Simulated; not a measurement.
# BGeH₃ (triplet): inputs that go wrong at a displaced geometry (v1)

3 inputs are run for BGeH₃ (triplet) as typed; the log has to tell whether the result can be used and what must change.

Computed with an electronic-structure code, Gaussian basis. Level: the settings change from run to run.

23 further runs of the same task are left out: 1 for a mislabelled method, 2 for a known fault of the program, 8 that didn't finish, 12 set aside as unsound or not needed.

**1. The system**

The geometry is a PBE0/def2-TZVP stationary point (not a proven minimum) with its atoms shifted at random (size 0.040 Å). No spin-orbit coupling is included. The filled d shell of Ge may be among the frozen orbitals whatever the setting's name suggests; the logs give the count.

5 atoms, charge 0, spin multiplicity 3.

Atoms are counted from 1 here; the program's logs count them from 0.

Bond lengths: Ge1–B2 2.053 Å, Ge1–H3 1.576 Å, Ge1–H4 1.591 Å, Ge1–H5 1.475 Å. Angles: B2–Ge1–H3 111.0°, B2–Ge1–H4 101.4°, B2–Ge1–H5 110.8°, H3–Ge1–H4 112.3°, H3–Ge1–H5 113.7°, H4–Ge1–H5 106.9°.

Coordinates:

```xyz
5
BGeH3
Ge   -0.0001    0.0018    0.2403
B     0.0301   -0.0144   -1.8122
H     0.6974    1.2972    0.8039
H    -1.5640   -0.0180    0.5315
H     0.5524   -1.2538    0.7823
```

**2. Attempt 1**

Input file in.yaml:

```yaml
crystal:
  periodic: [false, false, false]
  atoms:
    - {symbol: Ge, position_ang: [-0.000061, 0.000944, 0.127182]}
    - {symbol: B, position_ang: [0.015910, -0.007597, -0.959028]}
    - {symbol: H, position_ang: [0.369057, 0.686470, 0.425448]}
    - {symbol: H, position_ang: [-0.827651, -0.009502, 0.281278]}
    - {symbol: H, position_ang: [0.292320, -0.663530, 0.413971]}
basis:
  gaussian: {orbitals: cc-pVDZ}
magnetization: {spin_polarized: true, initial_magnetization: 2}
hamiltonian: {xc: hf}
scf: {lower_state_search: light}
output: {forces: true, orbitals: {seedname: orbitals}}
```

Command:

```bash
$ dft run in.yaml --threads 1 --pin off --events-out ev --progress --plain --max-ram 2393MiB
```

The log of the run:

```text
Functional definition: HF
  name "HF"
  cite "Fock, Z. Phys. 61, 126 (1930) doi:10.1007/BF01340294"
  parent pbe
  exchange = exact_x
  correlation = 0
591 factors; integrals over basis functions are off by at most 5.8e-4 eV
mean field evaluation 1: about -57104.0491 eV, gradient 1.3e1 eV
mean field evaluation 2: about -57104.2526 eV, gradient 1.3e1 eV
mean field evaluation 4: about -57105.7680 eV, gradient 2.0e0 eV
mean field evaluation 8: about -57105.8540 eV, gradient 1.4e-1 eV
mean field evaluation 16: about -57105.8571 eV, gradient 1.1e-5 eV
mean field evaluation 32: about -57105.5335 eV, gradient 2.7e-1 eV
mean field evaluation 64: about -57104.6148 eV, gradient 4.9e-1 eV
mean field evaluation 96: about -57105.6364 eV, gradient 1.6e0 eV
mean field evaluation 128: about -57105.8464 eV, gradient 7.3e-1 eV
mean field evaluation 160: about -57105.8571 eV, gradient 1.3e-5 eV
mean field -57105.85713238 eV, -2098.6015418747 hartree, gradient 1.1e-5 eV, S^2 2.012541; 3 other end points of the search recorded, 0 dependent functions left out
the calculation of the forces begins
reference -57105.85713238 eV, -2098.6015418747 hartree; 21, 19 occupied and 35, 37 virtual orbitals, 591 factors
Total energy: -57105.85713238 eV, -2098.6015418747 hartree
Atom 0 at    -0.000061     0.000944     0.127182 Å, force     1.308449    21.245243    40.494986 eV/Å
Atom 1 at     0.015910    -0.007597    -0.959028 Å, force     0.086338    -1.009442  -122.306679 eV/Å
Atom 2 at     0.369057     0.686470     0.425448 Å, force    34.816865    65.180266    30.300976 eV/Å
Atom 3 at    -0.827651    -0.009502     0.281278 Å, force   -73.181002    -0.890516    13.103576 eV/Å
Atom 4 at     0.292320    -0.663530     0.413971 Å, force    36.969349   -84.525551    38.407141 eV/Å
Dipole moment:    -0.041736    -0.025651     0.349070 e Å
```

It took 2.6 s on 1 thread of Arm Neoverse V1, shared host.

**Diagnosis.** The run converged, which proves nothing about the input. The coordinates are scaled by the bohr-ångström factor. The shortest distance is 0.78 Å, against 1.47 Å in the geometry of step 1. Its energy belongs to another geometry. Cure: restore the coordinates in ångström.

**3. Attempt 2**

Input file in.yaml:

```yaml
crystal:
  periodic: [false, false, false]
  atoms:
    - {symbol: Ge, position_ang: [-0.000115, 0.001784, 0.240328]}
    - {symbol: B, position_ang: [0.030064, -0.014356, -1.812222]}
    - {symbol: H, position_ang: [0.697387, 1.297185, 0.803946]}
    - {symbol: H, position_ang: [-1.563966, -0.017956, 0.531516]}
    - {symbol: H, position_ang: [0.552381, -1.253836, 0.782258]}
basis:
  gaussian: {orbitals: STO-3G}
magnetization: {spin_polarized: false, initial_magnetization: 3}
hamiltonian: {xc: {name: B3LYP}}
correlation: {method: ccsdt_q_b, electrons: outside_noble_gas, diis_vectors: 1}
accuracy: high
output: {forces: true}
```

The command is unchanged.

The log of the run:

```text
Error: a molecule whose nuclei and cores have a total charge of 40 cannot have a net charge of 0 together with 3 unpaired electrons
```

Wall time 0.03 s (1 thread of Arm Neoverse V1, shared host).

Diagnosis: The run was refused. The number of unpaired electrons doesn't fit the electron count. Cure: make charge and initial_magnetization agree.

**4. Attempt 3**

Input file in.yaml:

```yaml
crystal:
  periodic: [false, false, false]
  atoms:
    - {symbol: Ge, position_ang: [-0.000217, 0.003371, 0.454148]}
    - {symbol: B, position_ang: [0.056812, -0.027129, -3.424556]}
    - {symbol: H, position_ang: [1.317852, 2.451290, 1.519217]}
    - {symbol: H, position_ang: [-2.955427, -0.033931, 1.004406]}
    - {symbol: H, position_ang: [1.043834, -2.369374, 1.478233]}
basis:
  gaussian: {orbitals: STO-3G}
magnetization: {spin_polarized: true, initial_magnetization: 2}
hamiltonian: {xc: hf}
scf: {lower_state_search: light}
output: {orbitals: {seedname: orbitals}}
```

Launched as before.

The log of the run:

```text
Functional definition: HF
  name "HF"
  cite "Fock, Z. Phys. 61, 126 (1930) doi:10.1007/BF01340294"
  parent pbe
  exchange = exact_x
  correlation = 0
264 factors; integrals over basis functions are off by at most 2.3e-5 eV
mean field evaluation 1: about -56508.8739 eV, gradient 8.9e0 eV
mean field evaluation 2: about -56508.8862 eV, gradient 8.9e0 eV
mean field evaluation 4: about -56514.1483 eV, gradient 8.3e0 eV
mean field evaluation 8: about -56518.6517 eV, gradient 8.6e0 eV
mean field evaluation 16: about -56522.6322 eV, gradient 1.2e-2 eV
mean field evaluation 32: about -56523.4644 eV, gradient 4.9e-3 eV
mean field evaluation 64: about -56523.4507 eV, gradient 5.1e-2 eV
mean field evaluation 96: about -56523.4138 eV, gradient 4.0e-1 eV
mean field evaluation 128: about -56523.3968 eV, gradient 1.8e-1 eV
mean field evaluation 160: about -56523.3308 eV, gradient 1.6e-1 eV
mean field evaluation 192: about -56522.9285 eV, gradient 3.4e-1 eV
mean field evaluation 224: about -56522.2734 eV, gradient 7.5e-2 eV
mean field evaluation 256: about -56522.4666 eV, gradient 7.4e-1 eV
mean field evaluation 288: about -56523.4217 eV, gradient 8.0e-1 eV
mean field evaluation 320: about -56522.6195 eV, gradient 1.3e-2 eV
mean field evaluation 352: about -56520.5090 eV, gradient 7.7e0 eV
mean field -56523.47206508 eV, -2077.1992854063 hartree, gradient 9.1e-7 eV, S^2 3.841927; 9 other end points of the search recorded, 0 dependent functions left out
reference -56523.47206508 eV, -2077.1992854063 hartree; 21, 19 occupied and 5, 7 virtual orbitals, 264 factors
Total energy: -56523.47206508 eV, -2077.1992854063 hartree
```

It took 1.8 s on 1 thread of Arm Neoverse V1, shared host.

**Diagnosis.** The run converged, which proves nothing about the input. The coordinates are scaled by the bohr-ångström factor. The shortest distance is 2.79 Å, against 1.47 Å in the geometry of step 1. Its energy belongs to another geometry. To mend it, restore the coordinates in ångström.

**5. How the runs ended**

```csv
attempt,level,ended,cause,time
1,HF/cc-pVDZ,converged,the coordinates are scaled by the bohr-ångström factor,2.6 s
2,CCSDT(Q)/B/STO-3G,refused,the number of unpaired electrons doesn't fit the electron count,0.03 s
3,HF/STO-3G,converged,the coordinates are scaled by the bohr-ångström factor,1.8 s
```

2 converged, 1 refused. The input that converges on a wrong geometry or spin is the dangerous one: no error points at it, so geometry and ⟨S²⟩ have to be checked.
